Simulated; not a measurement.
**C3H7Al: a few dozen steps of dynamics**

Aim: follow C3H7Al for 20 steps with a Nosé-Hoover thermostat (1500 K) and see how far bonds stretch and how energy moves between motion and potential.

Program: an electronic-structure code, Gaussian basis. Level of theory: BLYP/def2-SVP. These are calculated values, not measurements.

**1. The geometry**

An earlier PBE0-D4 in a triple-zeta def2 set relaxation fixed the geometry.

SMILES `C/C=[CH]/[AlH2]`, 11 atoms, charge 0, spin multiplicity 1.

Atoms are counted from 1 here; the program's logs count them from 0.

Bond lengths: C1–C2 1.490 Å, C1–H5 1.095 Å, C1–H6 1.095 Å, C1–H7 1.091 Å, C2–C3 1.340 Å, C2–H8 1.092 Å, C3–Al4 1.929 Å, C3–H9 1.092 Å, Al4–H10 1.590 Å, Al4–H11 1.589 Å. Angles: C2–C1–H5 110.7°, C2–C1–H6 110.7°, C2–C1–H7 111.6°, H5–C1–H6 106.3°, H5–C1–H7 108.7°, H6–C1–H7 108.7°, C1–C2–C3 126.3°, C1–C2–H8 114.8°, C3–C2–H8 118.9°, C2–C3–Al4 119.8°, C2–C3–H9 116.3°, Al4–C3–H9 123.9°, C3–Al4–H10 117.1°, C3–Al4–H11 122.2°, H10–Al4–H11 120.7°.

**2. The run**

in.yaml reads:

```yaml
crystal:
  periodic: [false, false, false]
  atoms:
    - {symbol: C, position_ang: [-0.581483, 1.798575, 0.173245]}
    - {symbol: C, position_ang: [-0.422453, 0.333416, -0.044181]}
    - {symbol: C, position_ang: [0.705261, -0.374242, 0.110959]}
    - {symbol: Al, position_ang: [0.698962, -2.273722, -0.225200]}
    - {symbol: H, position_ang: [-1.344901, 1.996790, 0.932981]}
    - {symbol: H, position_ang: [-0.924658, 2.290840, -0.742863]}
    - {symbol: H, position_ang: [0.354455, 2.262167, 0.489137]}
    - {symbol: H, position_ang: [-1.331083, -0.184065, -0.360014]}
    - {symbol: H, position_ang: [1.587966, 0.184856, 0.427652]}
    - {symbol: H, position_ang: [-0.679478, -2.924413, -0.678040]}
    - {symbol: H, position_ang: [2.002712, -3.167202, -0.063074]}
basis:
  gaussian: {orbitals: def2-SVP}
hamiltonian: {xc: {name: BLYP}}
md: {timestep: 1 fs, n_steps: 20, ensemble: nvt_nose_hoover, temperature: 1500, initial_velocities: maxwell_boltzmann, seed: 82}
```

Launch:

```bash
dft run in.yaml --threads 2 --pin off --events-out ev --progress --plain --max-ram 4352MiB
```

Standard output, shortened:

```text
Functional definition: BLYP
  name "BLYP"
  cite "Becke, Phys. Rev. A 38, 3098 (1988) doi:10.1103/PhysRevA.38.3098"
  cite "Lee, Yang & Parr, Phys. Rev. B 37, 785 (1988) doi:10.1103/PhysRevB.37.785"
[...]
1073 factors; their error is unknown
[...]
mean field -9814.67636515 eV, -360.6827037927 hartree, gradient 1.8e-5 eV, S^2 0.000000; 0 other end points of the search recorded, 0 dependent functions left out
[...]
reference -9814.67672071 eV, -360.6827168591 hartree; 19, 19 occupied and 76, 76 virtual orbitals, 1073 factors
md step     0: t =     0.00 fs  T =  1500.0 K  F+E_penalty+E_count = -9814.67636515 eV  E_kin = 1.745010 eV  conserved = -9812.93135517 eV  (28 SCF iters)
[...]
md step     5: t =     5.00 fs  T =  1036.4 K  F+E_penalty+E_count = -9814.12321962 eV  E_kin = 1.205692 eV  conserved = -9812.91798240 eV  (31 SCF iters)
[...]
md step    10: t =    10.00 fs  T =   821.2 K  F+E_penalty+E_count = -9813.86927793 eV  E_kin = 0.955379 eV  conserved = -9812.91631546 eV  (32 SCF iters)
[...]
md step    15: t =    15.00 fs  T =   910.1 K  F+E_penalty+E_count = -9813.97531672 eV  E_kin = 1.058729 eV  conserved = -9812.92285669 eV  (32 SCF iters)
[...]
md step    19: t =    19.00 fs  T =   830.2 K  F+E_penalty+E_count = -9813.86899971 eV  E_kin = 0.965759 eV  conserved = -9812.91486842 eV  (32 SCF iters)
[...]
md step    20: t =    20.00 fs  T =   772.5 K  F+E_penalty+E_count = -9813.79798970 eV  E_kin = 0.898668 eV  conserved = -9812.91231395 eV  (30 SCF iters)
Total energy: -9813.79833887 eV, -360.6504369221 hartree
Atom 0 at    -0.687457     1.697339     0.314940 Å, force     0.158886     0.114557    -4.659285 eV/Å
Atom 1 at    -0.330108     0.273899    -0.171387 Å, force    -1.073526     0.210687     1.385180 eV/Å
Atom 2 at     0.903208    -0.276777    -0.079433 Å, force     0.756026    -0.824783    -0.234329 eV/Å
Atom 3 at     0.649826    -2.241463    -0.144713 Å, force    -1.558004     2.213200    -0.976016 eV/Å
Atom 4 at    -1.742003     1.805708     0.551572 Å, force    -0.504346     0.007317     0.615792 eV/Å
Atom 5 at    -0.585025     2.393110    -0.692684 Å, force    -0.096944    -1.045206     2.080970 eV/Å
Atom 6 at     0.021946     2.049391     1.033107 Å, force     0.559441     0.555518     0.958392 eV/Å
Atom 7 at    -1.163560    -0.469795    -0.384042 Å, force     0.344976     1.055842     0.024784 eV/Å
Atom 8 at     1.776800     0.378394     0.112657 Å, force    -0.105085    -0.105126     0.232669 eV/Å
Atom 9 at    -0.895950    -2.294432    -0.628801 Å, force     0.139563    -0.506633     0.144123 eV/Å
Atom 10 at     1.371780    -3.512773    -0.044447 Å, force     1.379013    -1.675373     0.427721 eV/Å
Dipole moment:     0.074205     0.223686     0.173081 e Å
```

Run time: 29 s. Hardware: 2 threads of Arm Neoverse V2, shared host.

**3. The trajectory**

Step by step, with energies from the first frame:

```tsv
time (fs)	T (K)	potential (meV)	conserved (meV)	Al4–H11 (Å)
0.0	1500	0.0	0.00	1.589
1.0	1381	148.2	9.56	1.522
2.0	1193	381.3	24.68	1.470
3.0	1095	492.6	21.26	1.444
4.0	1071	513.7	13.97	1.449
5.0	1036	553.1	13.37	1.482
6.0	970	632.8	15.44	1.537
7.0	891	727.0	17.74	1.604
8.0	829	802.2	19.95	1.671
9.0	807	828.2	20.25	1.732
10.0	821	807.1	15.04	1.781
11.0	811	814.0	9.17	1.815
12.0	733	913.3	16.92	1.832
13.0	685	981.7	28.57	1.831
14.0	774	868.1	18.59	1.812
15.0	910	701.0	8.50	1.776
16.0	968	636.8	10.79	1.725
17.0	949	664.1	14.65	1.661
18.0	896	728.7	15.62	1.591
19.0	830	807.4	16.49	1.523
20.0	772	878.4	19.04	1.465
```

Positions (Å) and forces (eV/Å) at 20.0 fs:

```xyz
11

C    -0.687    1.697    0.315    0.159    0.115   -4.659
C    -0.330    0.274   -0.171   -1.074    0.211    1.385
C     0.903   -0.277   -0.079    0.756   -0.825   -0.234
Al    0.650   -2.241   -0.145   -1.558    2.213   -0.976
H    -1.742    1.806    0.552   -0.504    0.007    0.616
H    -0.585    2.393   -0.693   -0.097   -1.045    2.081
H     0.022    2.049    1.033    0.559    0.556    0.958
H    -1.164   -0.470   -0.384    0.345    1.056    0.025
H     1.777    0.378    0.113   -0.105   -0.105    0.233
H    -0.896   -2.294   -0.629    0.140   -0.507    0.144
H     1.372   -3.513   -0.044    1.379   -1.675    0.428
```

**4. What came out**

```
                              quantity                          value
                                length             20 steps of 1.0 fs
     temperature, first and last frame                    1500, 772 K
              temperature, second half  mean 832 K, from 685 to 968 K
                swing of the potential                        982 meV
largest change of the conserved energy                      28.57 meV
                      range of Al4–H11               1.444 to 1.832 Å
```

From 1500 K at the start the temperature swings between 685 and 1500 K: with 11 atoms it has no steady value yet; starting near a minimum, about half of the kinetic energy flows into the potential. The conserved energy moves by 28.57 meV, 2.9 % of the potential's swing, so the step is short enough for this stretch. Al4–H11 swings most, by 0.39 Å; no bond breaks. A run of 20 fs gives no averages.
